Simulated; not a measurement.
# BiAsSe: from a guess to a relaxed structure, part 3 of 4

The task: take a trial cell of BiAsSe to zero force and stress.

DFT PBE, scalar-relativistic, plane waves, PAW. Earlier steps stand in the parts before.

## 5. Relaxation on the finer mesh

The end of the coarse run is made exact in the group found at a tolerance of 0.06 Å and reduced to its primitive cell.

input.yaml

```yaml
crystal:
  lattice:
    - [3.629485653, 0.0, 0.0]
    - [-1.8147428265, 3.1432267781, 0.0]
    - [0.0, 0.0, 6.9306363154]
  atoms:
    - { symbol: Bi, position: [0.3333333333, 0.6666666667, 0.0333829127] }
    - { symbol: As, position: [0.0, 0.0, 0.3700306741] }
    - { symbol: Se, position: [0.6666666667, 0.3333333333, 0.5965864132] }
basis:
  ecutwfc: 420
kpoints:
  mp_grid: { grid: [12, 12, 8] }
hamiltonian:
  xc: pbe
scf:
  occupations: { method: gaussian, width: 0.1 }
output:
  forces: true
  stress: true
  eigenvalues: true
relax:
  adjacent_minimum: "off"
  f_tol: 0.01
  max_steps: 80
  cell: { stress_tol: 0.05 }
```

Run with:

```console
$ dft run input.yaml --threads 1 --pin off --max-ram 2560MiB --backend cpu --events-out ev --progress --plain --runs-dir out
```

Log:

```text
Warning: RAYON_NUM_THREADS=1 ignored (pool sized by the plan → 1); use --threads N
Engine: dft, x86_64-unknown-linux-gnu
Pseudopotentials: kind: paw
Pseudopotential: Bi, paw, valence charge 15, recommended cutoff 420 eV (normal), Bi.paw
Pseudopotential: As, paw, valence charge 15, recommended cutoff 420 eV (normal), As.paw
Pseudopotential: Se, paw, valence charge 16, recommended cutoff 420 eV (normal), Se.paw
Functional definition: PBE
  parameter kappa = 0.804
  parameter beta = 0.06672455060314922
  exchange = pbe_x(kappa = kappa, mu = beta*pi^2/3)
  correlation = pbe_c(beta = beta)
Crystal: 3 atoms, lattice volume = 79.067 Å³
Basis set: ecut = 420 eV, 1523 PW (Γ), exchange–correlation on 50×50×96 points (8 copies of the dense FFT grid, shifted against one another)
Bands: 28, of which v1, the nominal top of the filled ones, is band 23 counted from 1 (22 counted from 0)
Symmetry: 6 space group operations
Space group: P3m1 (ITA 156), of the structure as read, at distance tolerance 4.3e-5 Å
k-points: 131 of 1152 (time reversal used)
Non-local potential: Bi, projectors of the file, l = 0: 2, l = 1: 2, l = 2: 2, l = 3: 2
Non-local potential: As, projectors of the file, l = 0: 2, l = 1: 2, l = 2: 3, l = 3: 1
Non-local potential: Se, projectors of the file, l = 0: 2, l = 1: 2, l = 2: 3, l = 3: 1
PAW form: soft (Blöchl's): semilocal exchange-correlation on the pseudo side does not see the compensation charge
PAW one-centre angular grid: Bi, 590 points (default); XC on 64 Gauss nodes
PAW one-centre angular grid: As, 590 points (default); XC on 64 Gauss nodes
PAW one-centre angular grid: Se, 590 points (default); XC on 64 Gauss nodes
Initial density: superposition of atomic densities (neutral atoms: chi_scale 0, normalization atom), corrected by the library's trained network
Initial wavefunctions: pseudopotential atomic-orbital guess
Functional: x = pbe(κ = 0.804, μ = 0.2195149727645171), c = pbe(β = 0.06672455060314922)
SCF iter   1: F=—  HF=-22721.407051 eV  |F-HF|=—  |Δ(HF+E_count)|=         —  Δρ=2.45e-3  dr2=1.14e-2  ethr=1.77e-3  ⟨swp⟩=6.2  Hψ=15603  notcnv=0
preconditioner: auto → Kerker (q_TF=auto, 2.493 Å⁻¹)  [metal: Δε(μ)=0.031 eV  Ē_g=9.101 eV  σ=0.100 eV  W_gap=0.17  n_scr=22 (ndim 8)  ℏωp=16.7 eV  f_vac=0.006  D(μ)=1.46/eV (n_scr^D=4)]
SCF iter   2: F=—  HF=-22721.405203 eV  |F-HF|=—  |Δ(HF+E_count)|=   1.85e-3  Δρ=1.52e-3  dr2=4.82e-3  ethr=2.48e-5  ⟨swp⟩=1.1  Hψ=4765  notcnv=0
SCF iter   3: F=—  HF=-22721.404742 eV  |F-HF|=—  |Δ(HF+E_count)|=   4.61e-4  Δρ=4.56e-4  dr2=2.45e-4  ethr=1.05e-5  ⟨swp⟩=2.9  Hψ=6476  notcnv=0
SCF iter   4: F=—  HF=-22721.404616 eV  |F-HF|=—  |Δ(HF+E_count)|=   1.26e-4  Δρ=2.54e-4  dr2=1.03e-4  ethr=5.34e-7  ⟨swp⟩=2.0  Hψ=6581  notcnv=0
SCF iter   5: F=—  HF=-22721.404609 eV  |F-HF|=—  |Δ(HF+E_count)|=   6.94e-6  Δρ=9.90e-5  dr2=1.55e-5  ethr=2.25e-7  ⟨swp⟩=2.4  Hψ=4782  notcnv=0
SCF iter   6: F=—  HF=-22721.404617 eV  |F-HF|=—  |Δ(HF+E_count)|=   8.14e-6  Δρ=4.55e-5  dr2=3.11e-6  ethr=3.37e-8  ⟨swp⟩=2.0  Hψ=6594  notcnv=0
SCF iter   7: F=—  HF=-22721.404617 eV  |F-HF|=—  |Δ(HF+E_count)|=   1.68e-8  Δρ=1.99e-5  dr2=3.78e-7  ethr=6.75e-9  ⟨swp⟩=2.0  Hψ=6594  notcnv=0
SCF iter   8: F=-22721.404617 eV  HF=-22721.404617 eV  |F-HF|=4.62e-8  |Δ(HF+E_count)|=   1.66e-7  Δρ=5.83e-6  dr2=7.58e-8  ethr=2.17e-10  ⟨swp⟩=7.9  Hψ=17772  notcnv=0
SCF 1 converged in 8 iterations: F = -22721.404617 eV  dr2 = 7.58e-8
relax step   1: F+E_penalty+E_count = -22721.40461726 eV  Δ(F+E_penalty+E_count) = +0.000e0 eV  max|allowed force component| = 7.929e-2 eV/Å  Δτ_max = 0.0000 Å  P = +0.315 GPa  Ω = 79.067 Å³  (8 SCF iters, dr2 threshold 1.00e-7 eV, accepted)
Crystal: 3 atoms, lattice volume = 79.371 Å³
Basis set: ecut = 420 eV, 1535 PW (Γ), exchange–correlation on 50×50×96 points (8 copies of the dense FFT grid, shifted against one another)
Initial density: handed on by an earlier stage of this run
Initial wavefunctions: those handed on with the density
iter 1 solved again at ethr=2.43e-6 eV; its pass at ethr=3.10e-3 eV (dr2=1.12e-3 eV) is discarded
SCF iter   1: F=—  HF=-22721.406421 eV  |F-HF|=—  |Δ(HF+E_count)|=         —  Δρ=7.69e-4  dr2=1.16e-3  ethr=2.43e-6  ⟨swp⟩=2.2  Hψ=18467  notcnv=0
preconditioner: auto → Kerker (q_TF=auto, 2.491 Å⁻¹)  [metal: Δε(μ)=0.050 eV  Ē_g=9.071 eV  σ=0.100 eV  W_gap=0.28  n_scr=22 (ndim 8)  ℏωp=16.7 eV  f_vac=0.006  D(μ)=1.43/eV (n_scr^D=4)]
SCF iter   2: F=—  HF=-22721.406268 eV  |F-HF|=—  |Δ(HF+E_count)|=   1.53e-4  Δρ=4.03e-4  dr2=3.38e-4  ethr=2.43e-6  ⟨swp⟩=1.0  Hψ=3668  notcnv=0
SCF iter   3: F=—  HF=-22721.406209 eV  |F-HF|=—  |Δ(HF+E_count)|=   5.92e-5  Δρ=1.14e-4  dr2=4.02e-5  ethr=7.36e-7  ⟨swp⟩=2.1  Hψ=6575  notcnv=0
SCF iter   4: F=—  HF=-22721.406204 eV  |F-HF|=—  |Δ(HF+E_count)|=   4.18e-6  Δρ=6.88e-5  dr2=6.47e-6  ethr=8.74e-8  ⟨swp⟩=2.0  Hψ=6604  notcnv=0
SCF iter   5: F=—  HF=-22721.406203 eV  |F-HF|=—  |Δ(HF+E_count)|=   9.91e-7  Δρ=1.90e-5  dr2=4.82e-7  ethr=1.41e-8  ⟨swp⟩=2.0  Hψ=4353  notcnv=0
SCF iter   6: F=-22721.406203 eV  HF=-22721.406204 eV  |F-HF|=1.11e-7  |Δ(HF+E_count)|=   1.61e-7  Δρ=7.31e-6  dr2=1.03e-7  ethr=6.52e-10  ⟨swp⟩=5.5  Hψ=16496  notcnv=0
SCF 2 converged in 6 iterations: F = -22721.406203 eV  dr2 = 1.03e-7
relax step   2: F+E_penalty+E_count = -22721.40620343 eV  Δ(F+E_penalty+E_count) = -1.586e-3 eV  max|allowed force component| = 7.832e-2 eV/Å  Δτ_max = 0.0159 Å  P = -0.127 GPa  Ω = 79.371 Å³  energy of the carried Pulay correction = -4.291e-5 eV  (6 SCF iters, dr2 threshold 3.00e-7 eV, accepted)
Crystal: 3 atoms, lattice volume = 79.415 Å³
iter 1 solved again at ethr=4.20e-7 eV; its pass at ethr=3.10e-3 eV (dr2=1.93e-4 eV) is discarded
SCF iter   1: F=—  HF=-22721.406595 eV  |F-HF|=—  |Δ(HF+E_count)|=         —  Δρ=2.82e-4  dr2=1.93e-4  ethr=4.20e-7  ⟨swp⟩=2.0  Hψ=16532  notcnv=0
preconditioner: auto → Kerker (q_TF=auto, 2.491 Å⁻¹)  [metal: Δε(μ)=0.051 eV  Ē_g=9.075 eV  σ=0.100 eV  W_gap=0.28  n_scr=22 (ndim 8)  ℏωp=16.7 eV  f_vac=0.006  D(μ)=1.42/eV (n_scr^D=2)]
SCF iter   2: F=—  HF=-22721.406579 eV  |F-HF|=—  |Δ(HF+E_count)|=   1.64e-5  Δρ=1.57e-4  dr2=7.88e-5  ethr=4.20e-7  ⟨swp⟩=1.0  Hψ=3668  notcnv=0
SCF iter   3: F=—  HF=-22721.406564 eV  |F-HF|=—  |Δ(HF+E_count)|=   1.49e-5  Δρ=4.12e-5  dr2=5.07e-6  ethr=1.71e-7  ⟨swp⟩=2.0  Hψ=4260  notcnv=0
SCF iter   4: F=—  HF=-22721.406563 eV  |F-HF|=—  |Δ(HF+E_count)|=   6.84e-7  Δρ=2.32e-5  dr2=8.15e-7  ethr=1.10e-8  ⟨swp⟩=2.0  Hψ=6634  notcnv=0
SCF iter   5: F=-22721.406563 eV  HF=-22721.406563 eV  |F-HF|=2.53e-8  |Δ(HF+E_count)|=   4.98e-7  Δρ=9.93e-6  dr2=1.04e-7  ethr=6.52e-10  ⟨swp⟩=5.5  Hψ=16167  notcnv=0
SCF 3 converged in 5 iterations: F = -22721.406563 eV  dr2 = 1.04e-7
relax step   3: F+E_penalty+E_count = -22721.40656302 eV  Δ(F+E_penalty+E_count) = -3.596e-4 eV  max|allowed force component| = 2.727e-2 eV/Å  Δτ_max = 0.0047 Å  P = -0.048 GPa  Ω = 79.415 Å³  energy of the carried Pulay correction = -4.914e-5 eV  (5 SCF iters, dr2 threshold 3.00e-7 eV, accepted)
Crystal: 3 atoms, lattice volume = 79.459 Å³
iter 1 solved again at ethr=2.74e-7 eV; its pass at ethr=3.10e-3 eV (dr2=1.26e-4 eV) is discarded
SCF iter   1: F=—  HF=-22721.406745 eV  |F-HF|=—  |Δ(HF+E_count)|=         —  Δρ=2.40e-4  dr2=1.22e-4  ethr=2.74e-7  ⟨swp⟩=2.0  Hψ=17844  notcnv=0
preconditioner: auto → Kerker (q_TF=auto, 2.491 Å⁻¹)  [metal: Δε(μ)=0.039 eV  Ē_g=9.081 eV  σ=0.100 eV  W_gap=0.22  n_scr=22 (ndim 8)  ℏωp=16.7 eV  f_vac=0.007  D(μ)=1.40/eV (n_scr^D=2)]
SCF iter   2: F=—  HF=-22721.406731 eV  |F-HF|=—  |Δ(HF+E_count)|=   1.42e-5  Δρ=1.32e-4  dr2=5.00e-5  ethr=2.64e-7  ⟨swp⟩=1.0  Hψ=3668  notcnv=0
SCF iter   3: F=—  HF=-22721.406733 eV  |F-HF|=—  |Δ(HF+E_count)|=   2.10e-6  Δρ=3.27e-5  dr2=2.87e-6  ethr=1.09e-7  ⟨swp⟩=2.0  Hψ=4179  notcnv=0
SCF iter   4: F=—  HF=-22721.406733 eV  |F-HF|=—  |Δ(HF+E_count)|=   3.74e-7  Δρ=1.07e-5  dr2=2.03e-7  ethr=6.24e-9  ⟨swp⟩=2.0  Hψ=5901  notcnv=0
SCF iter   5: F=-22721.406733 eV  HF=-22721.406733 eV  |F-HF|=5.39e-9  |Δ(HF+E_count)|=   6.28e-8  Δρ=6.04e-6  dr2=4.53e-8  ethr=1.01e-10  ⟨swp⟩=5.5  Hψ=15344  notcnv=0
SCF 4 converged in 5 iterations: F = -22721.406733 eV  dr2 = 4.53e-8
relax step   4: F+E_penalty+E_count = -22721.40673280 eV  Δ(F+E_penalty+E_count) = -1.698e-4 eV  max|allowed force component| = 6.040e-3 eV/Å  Δτ_max = 0.0043 Å  P = +0.011 GPa  Ω = 79.459 Å³  energy of the carried Pulay correction = -5.522e-5 eV  (5 SCF iters, dr2 threshold 4.65e-8 eV, accepted)
Crystal: 3 atoms, lattice volume = 79.807 Å³
iter 1 solved again at ethr=1.09e-6 eV; its pass at ethr=3.10e-3 eV (dr2=5.01e-4 eV) is discarded
SCF iter   1: F=—  HF=-22721.407114 eV  |F-HF|=—  |Δ(HF+E_count)|=         —  Δρ=6.94e-4  dr2=4.62e-4  ethr=1.09e-6  ⟨swp⟩=2.9  Hψ=18954  notcnv=0
preconditioner: auto → Kerker (q_TF=auto, 2.489 Å⁻¹)  [metal: Δε(μ)=0.007 eV  Ē_g=9.085 eV  σ=0.100 eV  W_gap=0.04  n_scr=22 (ndim 8)  ℏωp=16.6 eV  f_vac=0.008  D(μ)=1.35/eV (n_scr^D=2)]
SCF iter   2: F=—  HF=-22721.407034 eV  |F-HF|=—  |Δ(HF+E_count)|=   7.97e-5  Δρ=3.58e-4  dr2=1.52e-4  ethr=1.00e-6  ⟨swp⟩=1.0  Hψ=3670  notcnv=0
SCF iter   3: F=—  HF=-22721.407006 eV  |F-HF|=—  |Δ(HF+E_count)|=   2.86e-5  Δρ=6.20e-5  dr2=9.44e-6  ethr=3.31e-7  ⟨swp⟩=2.0  Hψ=6669  notcnv=0
SCF iter   4: F=—  HF=-22721.407018 eV  |F-HF|=—  |Δ(HF+E_count)|=   1.20e-5  Δρ=3.50e-5  dr2=3.56e-6  ethr=2.05e-8  ⟨swp⟩=2.0  Hψ=6666  notcnv=0
SCF iter   5: F=—  HF=-22721.407017 eV  |F-HF|=—  |Δ(HF+E_count)|=   7.41e-7  Δρ=1.33e-5  dr2=3.17e-7  ethr=7.74e-9  ⟨swp⟩=2.7  Hψ=6712  notcnv=0
SCF iter   6: F=—  HF=-22721.407017 eV  |F-HF|=—  |Δ(HF+E_count)|=   6.41e-8  Δρ=5.06e-6  dr2=2.37e-8  ethr=6.88e-10  ⟨swp⟩=2.0  Hψ=6672  notcnv=0
SCF iter   7: F=-22721.407017 eV  HF=-22721.407017 eV  |F-HF|=2.24e-9  |Δ(HF+E_count)|=  2.91e-11  Δρ=1.92e-6  dr2=4.95e-9  ethr=5.10e-11  ⟨swp⟩=4.0  Hψ=13214  notcnv=0
SCF 5 converged in 7 iterations: F = -22721.407017 eV  dr2 = 4.95e-9
relax step   5: F+E_penalty+E_count = -22721.40701715 eV  Δ(F+E_penalty+E_count) = -2.844e-4 eV  max|allowed force component| = 2.990e-2 eV/Å  Δτ_max = 0.0136 Å  P = +0.040 GPa  Ω = 79.807 Å³  energy of the carried Pulay correction = -1.041e-4 eV  (7 SCF iters, dr2 threshold 2.35e-8 eV, accepted)
Crystal: 3 atoms, lattice volume = 79.970 Å³
iter 1 solved again at ethr=1.88e-7 eV; its pass at ethr=3.10e-3 eV (dr2=8.63e-5 eV) is discarded
SCF iter   1: F=—  HF=-22721.407178 eV  |F-HF|=—  |Δ(HF+E_count)|=         —  Δρ=2.84e-4  dr2=5.91e-5  ethr=1.88e-7  ⟨swp⟩=3.0  Hψ=19639  notcnv=0
preconditioner: auto → Kerker (q_TF=auto, 2.488 Å⁻¹)  [metal: Δε(μ)=0.017 eV  Ē_g=9.083 eV  σ=0.100 eV  W_gap=0.09  n_scr=22 (ndim 8)  ℏωp=16.6 eV  f_vac=0.009  D(μ)=1.32/eV (n_scr^D=2)]
SCF iter   2: F=—  HF=-22721.407182 eV  |F-HF|=—  |Δ(HF+E_count)|=   4.70e-6  Δρ=1.50e-4  dr2=2.02e-5  ethr=1.28e-7  ⟨swp⟩=1.0  Hψ=3670  notcnv=0
SCF iter   3: F=—  HF=-22721.407181 eV  |F-HF|=—  |Δ(HF+E_count)|=   1.66e-6  Δρ=3.28e-5  dr2=3.10e-6  ethr=4.40e-8  ⟨swp⟩=2.0  Hψ=6660  notcnv=0
SCF iter   4: F=—  HF=-22721.407180 eV  |F-HF|=—  |Δ(HF+E_count)|=   3.85e-7  Δρ=1.78e-5  dr2=1.15e-6  ethr=6.75e-9  ⟨swp⟩=2.0  Hψ=6589  notcnv=0
SCF iter   5: F=—  HF=-22721.407180 eV  |F-HF|=—  |Δ(HF+E_count)|=   1.87e-7  Δρ=6.72e-6  dr2=7.87e-8  ethr=2.50e-9  ⟨swp⟩=2.1  Hψ=4406  notcnv=0
SCF iter   6: F=-22721.407180 eV  HF=-22721.407180 eV  |F-HF|=8.11e-9  |Δ(HF+E_count)|=   1.24e-8  Δρ=2.43e-6  dr2=8.98e-9  ethr=1.21e-10  ⟨swp⟩=5.1  Hψ=13821  notcnv=0
SCF 6 converged in 6 iterations: F = -22721.407180 eV  dr2 = 8.98e-9
relax step   6: F+E_penalty+E_count = -22721.40718007 eV  Δ(F+E_penalty+E_count) = -1.629e-4 eV  max|allowed force component| = 2.391e-3 eV/Å  Δτ_max = 0.0076 Å  P = +0.008 GPa  Ω = 79.970 Å³  energy of the carried Pulay correction = -1.268e-4 eV  (6 SCF iters, dr2 threshold 5.59e-8 eV, accepted)
Crystal: 3 atoms, lattice volume = 80.195 Å³
iter 1 solved again at ethr=2.81e-7 eV; its pass at ethr=3.10e-3 eV (dr2=1.29e-4 eV) is discarded
SCF iter   1: F=—  HF=-22721.407202 eV  |F-HF|=—  |Δ(HF+E_count)|=         —  Δρ=3.90e-4  dr2=1.07e-4  ethr=2.81e-7  ⟨swp⟩=3.0  Hψ=19658  notcnv=0
preconditioner: auto → Kerker (q_TF=auto, 2.487 Å⁻¹)  [metal: Δε(μ)=0.029 eV  Ē_g=9.080 eV  σ=0.100 eV  W_gap=0.16  n_scr=22 (ndim 8)  ℏωp=16.6 eV  f_vac=0.010  D(μ)=1.28/eV (n_scr^D=2)]
SCF iter   2: F=—  HF=-22721.407179 eV  |F-HF|=—  |Δ(HF+E_count)|=   2.25e-5  Δρ=1.99e-4  dr2=3.02e-5  ethr=2.34e-7  ⟨swp⟩=1.3  Hψ=3713  notcnv=0
SCF iter   3: F=—  HF=-22721.407186 eV  |F-HF|=—  |Δ(HF+E_count)|=   7.25e-6  Δρ=3.09e-5  dr2=1.37e-6  ethr=6.56e-8  ⟨swp⟩=2.0  Hψ=6672  notcnv=0
SCF iter   4: F=—  HF=-22721.407185 eV  |F-HF|=—  |Δ(HF+E_count)|=   1.71e-6  Δρ=1.65e-5  dr2=6.87e-7  ethr=2.99e-9  ⟨swp⟩=2.0  Hψ=6672  notcnv=0
SCF iter   5: F=—  HF=-22721.407184 eV  |F-HF|=—  |Δ(HF+E_count)|=   6.29e-8  Δρ=6.94e-6  dr2=1.75e-7  ethr=1.49e-9  ⟨swp⟩=1.0  Hψ=3668  notcnv=0
SCF iter   6: F=—  HF=-22721.407184 eV  |F-HF|=—  |Δ(HF+E_count)|=   1.57e-8  Δρ=2.08e-6  dr2=1.43e-8  ethr=3.81e-10  ⟨swp⟩=2.9  Hψ=6614  notcnv=0
SCF iter   7: F=—  HF=-22721.407184 eV  |F-HF|=—  |Δ(HF+E_count)|=   5.06e-9  Δρ=9.75e-7  dr2=1.91e-9  ethr=3.11e-11  ⟨swp⟩=2.0  Hψ=6047  notcnv=0
SCF iter   8: F=—  HF=-22721.407184 eV  |F-HF|=—  |Δ(HF+E_count)|=  2.73e-10  Δρ=3.73e-7  dr2=2.44e-10  ethr=4.14e-12  ⟨swp⟩=2.0  Hψ=6555  notcnv=0
SCF iter   9: F=-22721.407184 eV  HF=-22721.407184 eV  |F-HF|=0.00e0  |Δ(HF+E_count)|=  8.37e-11  Δρ=1.08e-7  dr2=1.57e-11  ethr=1.00e-12  ⟨swp⟩=5.0  Hψ=20359  notcnv=0
SCF 7 converged in 9 iterations: F = -22721.407184 eV  dr2 = 1.57e-11
relax step   7: F+E_penalty+E_count = -22721.40718447 eV  Δ(F+E_penalty+E_count) = -4.401e-6 eV  max|allowed force component| = 3.658e-3 eV/Å  Δτ_max = 0.0079 Å  P = +0.010 GPa  Ω = 80.195 Å³  energy of the carried Pulay correction = -1.582e-4 eV  (9 SCF iters, accepted)
Initial wavefunctions: pseudopotential atomic-orbital guess (no wavefunctions were taken with the density)
iter 1 solved again at ethr=9.31e-8 eV; its pass at ethr=3.10e-3 eV (dr2=4.28e-5 eV) is discarded
SCF iter   1: F=—  HF=-22721.406428 eV  |F-HF|=—  |Δ(HF+E_count)|=         —  Δρ=3.12e-4  dr2=1.72e-6  ethr=9.31e-8  ⟨swp⟩=3.3  Hψ=25830  notcnv=0
SCF iter   2: F=—  HF=-22721.407104 eV  |F-HF|=—  |Δ(HF+E_count)|=   6.75e-4  Δρ=1.58e-4  dr2=4.38e-7  ethr=3.73e-9  ⟨swp⟩=2.0  Hψ=4535  notcnv=0
SCF iter   3: F=—  HF=-22721.407345 eV  |F-HF|=—  |Δ(HF+E_count)|=   2.41e-4  Δρ=4.47e-6  dr2=4.15e-9  ethr=9.52e-10  ⟨swp⟩=2.0  Hψ=4422  notcnv=0
SCF iter   4: F=—  HF=-22721.407345 eV  |F-HF|=—  |Δ(HF+E_count)|=   1.59e-7  Δρ=9.95e-7  dr2=5.74e-10  ethr=9.02e-12  ⟨swp⟩=2.0  Hψ=6104  notcnv=0
SCF iter   5: F=—  HF=-22721.407345 eV  |F-HF|=—  |Δ(HF+E_count)|=   2.95e-9  Δρ=3.66e-7  dr2=2.18e-10  ethr=1.25e-12  ⟨swp⟩=2.6  Hψ=6022  notcnv=0
SCF iter   6: F=—  HF=-22721.407345 eV  |F-HF|=—  |Δ(HF+E_count)|=  8.37e-11  Δρ=1.53e-7  dr2=5.65e-11  ethr=1.00e-12  ⟨swp⟩=1.8  Hψ=3826  notcnv=0
SCF iter   7: F=-22721.407345 eV  HF=-22721.407345 eV  |F-HF|=7.28e-12  |Δ(HF+E_count)|=  1.46e-11  Δρ=6.42e-8  dr2=1.38e-11  ethr=1.00e-12  ⟨swp⟩=6.0  Hψ=17163  notcnv=0
SCF 8 converged in 7 iterations: F = -22721.407345 eV  dr2 = 1.38e-11
relax step   8: F+E_penalty+E_count = -22721.40734473 eV  Δ(F+E_penalty+E_count) = -1.603e-4 eV  max|allowed force component| = 3.646e-3 eV/Å  Δτ_max = 0.0000 Å  P = +0.010 GPa  Ω = 80.195 Å³  stress off target by 1.01e-2 GPa  SCF on the basis re-selected at this cell (its energy is not comparable with the rows above)  (7 SCF iters)
basis re-selected at this cell: Δ(F+E_penalty+E_count) = -1.603e-4 eV, ΔP = -0.001 GPa vs the last step (what re-selecting the basis moved, of the pressure what is left beyond the Pulay correction that the steps carried, after the strain that the cell walked since its last selection, with what the two solves' SCF thresholds leave and, on support functions, any second-order correction that the steps lacked; it is no measure of the basis error at this ecutwfc). This SCF's stress stands 1.01e-2 GPa from its target on what of the cell is left free (relax.cell.stress_tol is 5.00e-2 GPa) and its largest allowed force component is 3.65e-3 eV/Å (relax.f_tol is 1.00e-2 eV/Å): within both
SCF converged after 7 iterations
Free energy (F): -22721.407345 eV
Harris-Foulkes:  -22721.407345 eV  (|F-HF|=7.28e-12)
Internal energy: -22721.400944 eV  (E = F + TS)
E sigma→0 (E₀):  -22721.404144 eV
Entropy (-TS):   -0.006401 eV (-2.134 meV/atom)
Fermi energy:    9.880934 eV
--- Per-component energies (eV) ---
  E_band       = -720.947611
  E_kinetic    = 520.421036
  E_local      = -5971.236544  (includes V_loc(G=0)·N_el)
  E_nonlocal   = -706.006931
  E_hartree    = 2795.157431
  E_xc         = -333.809590
  E_vxc        = -320.325850  (∫ρ·V_xc dr)
  E_paw        = -14408.780290  (= ΣΔE_a)
  E_vpaw       = 165.886687  (= ΣTr[D̂ρ^β])
  E_aug_tail   = -0.001018  (compensation charges beyond the density's cutoff)
  E_ewald      = -4617.145038
  E_smearing   = -0.006401  (= −TS)
  E_closure    = 0.000000  (closes the sum)
  Σ components = -22721.407345   (vs F -22721.407345, Δ=0.00e0)
--- Forces (eV/Å), atoms counted from 1 ---
  atom   1  Bi     0.00000000     0.00000000    -0.00093809
  atom   2  As     0.00000000     0.00000000    -0.00270949
  atom   3  Se     0.00000000    -0.00000000     0.00364547
  max |Σ_I F_I| component: 2.11e-6 eV/Å
--- Stress (GPa, compression-positive) ---
        0.009496       0.000000      -0.000000
        0.000000       0.009496      -0.000000
       -0.000000      -0.000000       0.010059
  P = ⅓ Tr σ = 0.0097 GPa (0.097 kbar)
--- Band table (eV; the first three rows and the last of 131) ---
  k-point 0: bands = ["-38.4198", "-38.4163", "-38.4163", "-38.4050", "-38.4050", "-26.6456", "-26.6412", "-26.6412", "-26.6334", "-26.6334", "-12.9691", "-12.9691", "-12.9121", "-12.8652", "-12.8652", "-5.4294", "-2.2384", "-0.0798", "7.5328", "8.2689", "8.2689", "8.2713", "11.1884", "11.1884", "12.5498", "14.0396", "14.0396", "16.0715"]
  k-point 1: bands = ["-38.4198", "-38.4163", "-38.4163", "-38.4050", "-38.4050", "-26.6456", "-26.6412", "-26.6412", "-26.6334", "-26.6334", "-12.9691", "-12.9691", "-12.9121", "-12.8652", "-12.8652", "-5.4218", "-2.3074", "0.0371", "6.9828", "8.2679", "8.2679", "8.8233", "11.2002", "11.2002", "12.5040", "14.0071", "14.0071", "16.1442"]
  k-point 2: bands = ["-38.4198", "-38.4163", "-38.4163", "-38.4050", "-38.4050", "-26.6456", "-26.6412", "-26.6412", "-26.6334", "-26.6334", "-12.9691", "-12.9691", "-12.9120", "-12.8652", "-12.8652", "-5.4030", "-2.4558", "0.3106", "6.2710", "8.2656", "8.2656", "9.5449", "11.2294", "11.2294", "12.3765", "13.9295", "13.9295", "16.3193"]
  k-point 130: bands = ["-38.4191", "-38.4166", "-38.4165", "-38.4043", "-38.4042", "-26.6432", "-26.6430", "-26.6425", "-26.6313", "-26.6309", "-12.9205", "-12.9166", "-12.8993", "-12.8982", "-12.8451", "-3.2134", "-1.1496", "0.1120", "4.3226", "5.1263", "5.1438", "8.3534", "8.9031", "9.3635", "11.1707", "11.3519", "11.7258", "17.3384"]
--- Relaxed structure (7 steps of the walk, 7 accepted, 1 SCFs on fresh bases) ---
  F+E_penalty+E_count = -22721.40734473 eV   max|allowed force component| = 3.646e-3 eV/Å   (the final SCF, on the basis selected at the relaxed cell)
  cell:  # Å, volume = 80.1951 Å³
    - [3.6132416264319325, 1.9977792457058768e-32, 8.810506828203597e-18]
    - [-1.8066208132159662, 3.1291590385014563, -4.405253414101795e-18]
    - [1.6823986762649754e-17, -3.3156364694322284e-33, 7.0928897738757675]
  atoms:
    - { symbol: Bi, position: [0.33333333333333326, 0.6666666666666665, 0.03568549797157551] }
    - { symbol: As, position: [3.140202250084572e-19, 4.715243467129509e-34, 0.3713134476500369] }
    - { symbol: Se, position: [0.6666666666666666, 0.33333333333333326, 0.5930010543783873] }
```

It took 4.1 min on 1 thread of Intel Xeon at 2.70GHz, shared host; peak memory 0.57 GiB.

The steps of the relaxation:

```csv
step,energy from step 1 (eV/cell),largest force component (eV/Å),pressure (GPa),volume (Å³)
1,0.0000,0.0793,0.31,79.07
2,-0.0016,0.0783,-0.13,79.37
3,-0.0019,0.0273,-0.05,79.42
4,-0.0021,0.0060,0.01,79.46
5,-0.0024,0.0299,0.04,79.81
6,-0.0026,0.0024,0.01,79.97
7,-0.0026,0.0037,0.01,80.20
8,-0.0027,0.0036,0.01,80.20
```

Step 1 is the start. Step 8 repeats the geometry before it on a plane-wave basis chosen anew for that cell, so its energy need not be comparable with the rows above.

|  | before | after | change |
| --- | --- | --- | --- |
| a (Å) | 3.629 | 3.613 | -0.4 % |
| b (Å) | 3.629 | 3.613 | -0.4 % |
| c (Å) | 6.931 | 7.093 | +2.3 % |
| volume (Å³/atom) | 26.36 | 26.73 | +1.4 % |
| shortest distance (Å) | 2.618 | 2.612 | -0.2 % |
| space group (0.01 Å) | P3m1 | P3m1 | same |

The run keeps the 6 symmetry operations of the start, so it could not have lowered the symmetry.

(Continued in part 4 of 4.)
